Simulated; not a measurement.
# C₇H₄Cl₂O: a spread of methods and bases, part 2 of 2

Gaussian basis; the settings change from run to run.

**6. B3LYP/def2-TZVPP**

This run has multiplicity 3, atoms shaken by 0.15 Å, the search for lower states set to light.

in.yaml

```yaml
crystal:
  periodic: [false, false, false]
  atoms:
    - {symbol: O, position_ang: [1.307901, -1.607271, -2.359853]}
    - {symbol: C, position_ang: [1.511754, -1.493374, -1.542963]}
    - {symbol: Cl, position_ang: [3.110837, -1.577535, -0.435134]}
    - {symbol: C, position_ang: [0.636624, -0.461715, -0.437671]}
    - {symbol: C, position_ang: [-0.613368, -0.301952, -0.927895]}
    - {symbol: C, position_ang: [-1.441890, 0.650896, -0.272630]}
    - {symbol: C, position_ang: [-1.336729, 0.800335, 1.047782]}
    - {symbol: Cl, position_ang: [-2.468984, 1.584893, 1.851250]}
    - {symbol: C, position_ang: [0.022772, 0.596866, 1.707157]}
    - {symbol: C, position_ang: [0.942747, 0.046519, 0.821596]}
    - {symbol: H, position_ang: [-0.751653, -0.302760, -2.070645]}
    - {symbol: H, position_ang: [-2.470789, 0.553596, -0.726613]}
    - {symbol: H, position_ang: [0.119213, 0.848004, 2.538174]}
    - {symbol: H, position_ang: [1.655024, 0.036690, 1.419570]}
basis:
  gaussian: {orbitals: def2-TZVPP}
magnetization: {spin_polarized: true, initial_magnetization: 2}
hamiltonian: {xc: {name: B3LYP}}
scf: {lower_state_search: light}
output: {forces: true}
```

Run with:

```console
> dft run in.yaml --threads 2 --pin off --events-out ev --progress --plain --max-ram 22528MiB --backend cuda --devices 0, --max-vram 18GiB
```

Output, cut to the lines that bear on the results:

```text
Functional definition: B3LYP
  name "B3LYP"
  cite "Stephens, Devlin, Chabalowski & Frisch, J. Phys. Chem. 98, 11623 (1994) doi:10.1021/j100096a001"
  cite "Becke, Phys. Rev. A 38, 3098 (1988) doi:10.1103/PhysRevA.38.3098"
  cite "Lee, Yang & Parr, Phys. Rev. B 37, 785 (1988) doi:10.1103/PhysRevB.37.785"
  cite "Vosko, Wilk & Nusair, Can. J. Phys. 58, 1200 (1980) doi:10.1139/p80-159"
[...]
2273 factors; their error is unknown
[...]
mean field -34402.00673956 eV, -1264.2504291610 hartree, gradient 2.1e-5 eV, S^2 2.045686; 5 other end points of the search recorded, 0 dependent functions left out
[...]
reference -34402.00705854 eV, -1264.2504408836 hartree; 45, 43 occupied and 343, 345 virtual orbitals, 2273 factors
Total energy: -34402.00705854 eV, -1264.2504408836 hartree
Atom 0 at     1.307901    -1.607271    -2.359853 Å, force   -22.694511   -15.172126   -96.073272 eV/Å
[...]
Atom 4 at    -0.613368    -0.301952    -0.927895 Å, force    -4.739105     3.150205    -3.844070 eV/Å
Atom 5 at    -1.441890     0.650896    -0.272630 Å, force    -2.677076    -4.179133    -3.161951 eV/Å
Atom 6 at    -1.336729     0.800335     1.047782 Å, force     2.767341     0.255963     0.505169 eV/Å
Atom 7 at    -2.468984     1.584893     1.851250 Å, force    -2.817642     1.821924     2.402458 eV/Å
Atom 8 at     0.022772     0.596866     1.707157 Å, force    -4.074170    -3.872634   -14.799942 eV/Å
Atom 9 at     0.942747     0.046519     0.821596 Å, force    -5.542564    -0.031269    -2.613332 eV/Å
Atom 10 at    -0.751653    -0.302760    -2.070645 Å, force     0.078412    -0.378592     1.653680 eV/Å
Atom 11 at    -2.470789     0.553596    -0.726613 Å, force     0.941778     1.370140     0.492587 eV/Å
Atom 12 at     0.119213     0.848004     2.538174 Å, force     2.179835     3.835609    12.921737 eV/Å
Atom 13 at     1.655024     0.036690     1.419570 Å, force     8.159826    -1.245624     3.372254 eV/Å
Dipole moment:    -0.536771     0.201067     0.016166 e Å
```

Run time: 7 s. Hardware: 1 × H100 (card shared with other runs) with 2 threads of AMD EPYC 7R13, shared host; peak host memory 1.1 GiB.

Largest force 102.289 eV/Å, dipole 2.75 D, ⟨S²⟩ 2.046.

**7. RPA/aug-pcseg-2**

This run has correlated electrons set to all.

in.yaml

```yaml
crystal:
  periodic: [false, false, false]
  atoms:
    - {symbol: O, position_ang: [1.297322, -1.625343, -2.423815]}
    - {symbol: C, position_ang: [1.518986, -1.238265, -1.325716]}
    - {symbol: Cl, position_ang: [3.101295, -1.593393, -0.578099]}
    - {symbol: C, position_ang: [0.587909, -0.465843, -0.482451]}
    - {symbol: C, position_ang: [-0.658768, -0.170843, -1.036021]}
    - {symbol: C, position_ang: [-1.591273, 0.547813, -0.317181]}
    - {symbol: C, position_ang: [-1.273211, 0.974002, 0.965871]}
    - {symbol: Cl, position_ang: [-2.430576, 1.870848, 1.868373]}
    - {symbol: C, position_ang: [-0.039154, 0.690017, 1.531722]}
    - {symbol: C, position_ang: [0.889080, -0.030577, 0.804049]}
    - {symbol: H, position_ang: [-0.881812, -0.514875, -2.038178]}
    - {symbol: H, position_ang: [-2.560367, 0.780939, -0.738699]}
    - {symbol: H, position_ang: [0.186591, 1.032504, 2.533049]}
    - {symbol: H, position_ang: [1.853961, -0.256974, 1.237077]}
basis:
  gaussian: {orbitals: aug-pcseg-2}
hamiltonian: {xc: {name: HF}}
correlation: {method: rpa, electrons: all}
```

The command is unchanged.

Output:

```text
Functional definition: HF
  name "HF"
  cite "Fock, Z. Phys. 61, 126 (1930) doi:10.1007/BF01340294"
  parent pbe
  exchange = exact_x
  correlation = 0
3500 factors; integrals over basis functions are off by at most 9.0e-4 eV
mean field evaluation 1: about -34317.5035 eV, gradient 5.2e1 eV
mean field evaluation 2: about -34317.8810 eV, gradient 5.2e1 eV
mean field evaluation 4: about -34324.5485 eV, gradient 7.1e0 eV
mean field evaluation 8: about -34324.7197 eV, gradient 3.7e-1 eV
mean field -34324.72082446 eV, -1261.4102241676 hartree, gradient 3.7e-6 eV, S^2 0.000000; 0 other end points of the search recorded, 4 dependent functions left out; unrestricted orbitals would lower it
mean field evaluation 16: about -34324.7569 eV, gradient 2.3e0 eV
reference -34324.72082446 eV, -1261.4102241676 hartree; 44, 44 occupied and 512, 512 virtual orbitals, 3500 factors
Total energy: -34382.67384748 eV, -1263.5399584814 hartree
```

Wall time 8.5 s (1 × H100 (card shared with other runs) with 2 threads of AMD EPYC 7R13, shared host); peak host memory 4.7 GiB.

**8. LC-wPBE/def2-SVP**

This run has multiplicity 3, restricted open-shell orbitals, atoms shaken by 0.08 Å.

in.yaml

```yaml
crystal:
  periodic: [false, false, false]
  atoms:
    - {symbol: O, position_ang: [1.360972, -1.580134, -2.344307]}
    - {symbol: C, position_ang: [1.452859, -1.309552, -1.304883]}
    - {symbol: Cl, position_ang: [3.027696, -1.552702, -0.722453]}
    - {symbol: C, position_ang: [0.605223, -0.322946, -0.488294]}
    - {symbol: C, position_ang: [-0.754763, -0.199688, -1.009418]}
    - {symbol: C, position_ang: [-1.610717, 0.631925, -0.405700]}
    - {symbol: C, position_ang: [-1.235834, 0.841354, 0.984069]}
    - {symbol: Cl, position_ang: [-2.452951, 1.821381, 1.871199]}
    - {symbol: C, position_ang: [-0.075874, 0.677120, 1.628232]}
    - {symbol: C, position_ang: [0.772988, -0.031475, 0.890883]}
    - {symbol: H, position_ang: [-0.978297, -0.444488, -2.035349]}
    - {symbol: H, position_ang: [-2.579706, 0.862057, -0.697590]}
    - {symbol: H, position_ang: [0.142476, 1.090179, 2.555058]}
    - {symbol: H, position_ang: [1.824047, -0.360160, 1.239494]}
basis:
  gaussian: {orbitals: def2-SVP}
magnetization: {spin_polarized: false, initial_magnetization: 2}
hamiltonian: {xc: {name: LC-wPBE}}
```

Run with:

```console
> dft run in.yaml --threads 2 --pin off --events-out ev --progress --plain --max-ram 22528MiB --backend cpu
```

Output, cut to the lines that bear on the results:

```text
Functional definition: LC-wPBE
  name "LC-wPBE"
  cite "Vydrov & Scuseria, J. Chem. Phys. 125, 234109 (2006) doi:10.1063/1.2409292"
  cite "Heyd & Scuseria, J. Chem. Phys. 120, 7274 (2004) doi:10.1063/1.1668634"
  cite "Ernzerhof & Perdew, J. Chem. Phys. 109, 3313 (1998) doi:10.1063/1.476928"
  cite "Perdew, Burke & Ernzerhof, Phys. Rev. Lett. 77, 3865 (1996) doi:10.1103/PhysRevLett.77.3865"
  parent pbe
[...]
1871 factors; their error is unknown
540 factors; integrals over basis functions are off by at most 1.5e-5 eV
[...]
mean field -34382.14464532 eV, -1263.5205106607 hartree, gradient 3.7e-5 eV, S^2 2.000000; 0 other end points of the search recorded, 0 dependent functions left out
reference -34382.14464532 eV, -1263.5205106609 hartree; 45, 43 occupied and 123, 125 virtual orbitals, 1871 factors
Total energy: -34382.14464532 eV, -1263.5205106609 hartree
```

It took 8 s on 2 threads of AMD EPYC 7R13, shared host; peak memory 0.61 GiB.

**9. BLYP/6-31G**

Set apart from the defaults: D3(BJ) dispersion, the search for lower states set to full.

in.yaml

```yaml
crystal:
  periodic: [false, false, false]
  atoms:
    - {symbol: O, position_ang: [1.297322, -1.625343, -2.423815]}
    - {symbol: C, position_ang: [1.518986, -1.238265, -1.325716]}
    - {symbol: Cl, position_ang: [3.101295, -1.593393, -0.578099]}
    - {symbol: C, position_ang: [0.587909, -0.465843, -0.482451]}
    - {symbol: C, position_ang: [-0.658768, -0.170843, -1.036021]}
    - {symbol: C, position_ang: [-1.591273, 0.547813, -0.317181]}
    - {symbol: C, position_ang: [-1.273211, 0.974002, 0.965871]}
    - {symbol: Cl, position_ang: [-2.430576, 1.870848, 1.868373]}
    - {symbol: C, position_ang: [-0.039154, 0.690017, 1.531722]}
    - {symbol: C, position_ang: [0.889080, -0.030577, 0.804049]}
    - {symbol: H, position_ang: [-0.881812, -0.514875, -2.038178]}
    - {symbol: H, position_ang: [-2.560367, 0.780939, -0.738699]}
    - {symbol: H, position_ang: [0.186591, 1.032504, 2.533049]}
    - {symbol: H, position_ang: [1.853961, -0.256974, 1.237077]}
basis:
  gaussian: {orbitals: 6-31G}
hamiltonian: {xc: {name: BLYP}, dispersion: d3bj}
scf: {lower_state_search: full}
```

Launched as before.

Output:

```text
Functional definition: BLYP
  name "BLYP"
  cite "Becke, Phys. Rev. A 38, 3098 (1988) doi:10.1103/PhysRevA.38.3098"
  cite "Lee, Yang & Parr, Phys. Rev. B 37, 785 (1988) doi:10.1103/PhysRevB.37.785"
  parameter beta = 0.0042
  parameter a = 0.04918
  parameter b = 0.132
  parameter c = 0.2533
  parameter d = 0.349
  exchange = b88_x(beta = beta)
  correlation = lyp_c(a = a, b = b, c = c, d = d)
1374 factors; integrals over basis functions are off by at most 2.1e-4 eV
mean field evaluation 1: about -34396.5724 eV, gradient 7.1e1 eV
mean field evaluation 2: about -34396.5318 eV, gradient 7.1e1 eV
mean field evaluation 4: about -34403.1871 eV, gradient 4.8e1 eV
mean field evaluation 8: about -34408.5818 eV, gradient 6.8e-1 eV
mean field evaluation 16: about -34408.5802 eV, gradient 4.9e-3 eV
mean field -34408.58016969 eV, -1264.4919982627 hartree, gradient 8.1e-5 eV, S^2 0.000000; 0 other end points of the search recorded, 0 dependent functions left out
reference -34408.58052175 eV, -1264.4920112007 hartree; 44, 44 occupied and 62, 62 virtual orbitals, 1374 factors
Total energy: -34409.64927793 eV, -1264.5312872660 hartree
```

Wall time 2.2 s (2 threads of AMD EPYC 7R13, shared host).

**10. CCSD(T)/def2-TZVPP**

in.yaml, as its differences from that of step 9:

```diff
@@ -18,4 +18,4 @@
 basis:
-  gaussian: {orbitals: 6-31G}
-hamiltonian: {xc: {name: BLYP}, dispersion: d3bj}
-scf: {lower_state_search: full}
+  gaussian: {orbitals: def2-TZVPP}
+hamiltonian: {xc: {name: HF}}
+correlation: {method: ccsd_t}
```

Run with:

```console
> dft run in.yaml --threads 2 --pin off --events-out ev --progress --plain --max-ram 22528MiB --backend cuda --devices 0, --max-vram 18GiB
```

Output, cut to the lines that bear on the results:

```text
Functional definition: HF
  name "HF"
  cite "Fock, Z. Phys. 61, 126 (1930) doi:10.1007/BF01340294"
  parent pbe
[...]
2388 factors; integrals over basis functions are off by at most 8.4e-4 eV
[...]
mean field -34325.14321040 eV, -1261.4257465644 hartree, gradient 2.2e-6 eV, S^2 0.000000; 0 other end points of the search recorded, 0 dependent functions left out; unrestricted orbitals would lower it
18 core orbitals not correlated: weight in the atoms' cores, before any rotation towards them, 1.000 or more for the frozen orbitals, at most 0.000 for the correlated occupied ones
reference -34325.14321040 eV, -1261.4257465644 hartree; 26, 26 occupied and 344, 344 virtual orbitals, 2388 factors
second order -46.04232902 eV of doubles, -0.00000000 eV of singles
cycle   1  -45.44652851 eV  change    6.0e-1 eV  update   1.7e-1
[...]
cycle  12  -46.96982923 eV  change   -1.8e-5 eV  update   8.6e-6
perturbative correction -2.52529090 eV, -0.0928027287 hartree
Total energy: -34374.63833052 eV, -1263.2446586800 hartree
```

Run time: 19 s. Hardware: 1 × H100 (card shared with other runs) with 2 threads of AMD EPYC 7R13, shared host; peak host memory 0.9 GiB.

T1 0.013.

**11. All runs side by side**

| level | charge | multiplicity | geometry | functions | energy (eV) | time |
| --- | --- | --- | --- | --- | --- | --- |
| B2GP-PLYP/def2-SVPD | -1 | 2 | relaxed | 249 | -34381.244 | 73 s |
| BLYP/def2-TZVPP | 0 | 1 | shaken | 388 | -34418.244 | 1.8 s |
| CAM-B3LYP/def2-TZVPD | 1 | 2 | relaxed | 427 | -34407.680 | 11 s |
| B97M-V/6-31G* | 0 | 1 | relaxed | 166 | -34409.354 | 16 s |
| B3LYP/def2-TZVPP | 0 | 3 | shaken | 388 | -34402.007 | 7 s |
| RPA/aug-pcseg-2 | 0 | 1 | relaxed | 560 | -34382.674 | 8.5 s |
| LC-wPBE/def2-SVP | 0 | 3 | shaken | 168 | -34382.145 | 8 s |
| BLYP/6-31G | 0 | 1 | relaxed | 106 | -34409.649 | 2.2 s |
| CCSD(T)/def2-TZVPP | 0 | 1 | relaxed | 388 | -34374.638 | 19 s |

**12. Outcome**

The summary covers parts 1 to 2.

| quantity | value |
| --- | --- |
| runs | 9 |
| quickest | BLYP/def2-TZVPP, 1.8 s |
| slowest | B2GP-PLYP/def2-SVPD, 73 s |
| spread of total energies, same state and geometry | 35.0 eV |

B2GP-PLYP/def2-SVPD took 41 times as long as BLYP/def2-TZVPP. The jobs differ in tasks and options as well as level. The totals spread over 35 eV; they can't be compared across methods or bases. At the PBE0-D4/def2-TZVP geometry and in the same state, the sound runs without point charges leave forces up to 0.82 eV/Å (B97M-V/6-31G*).
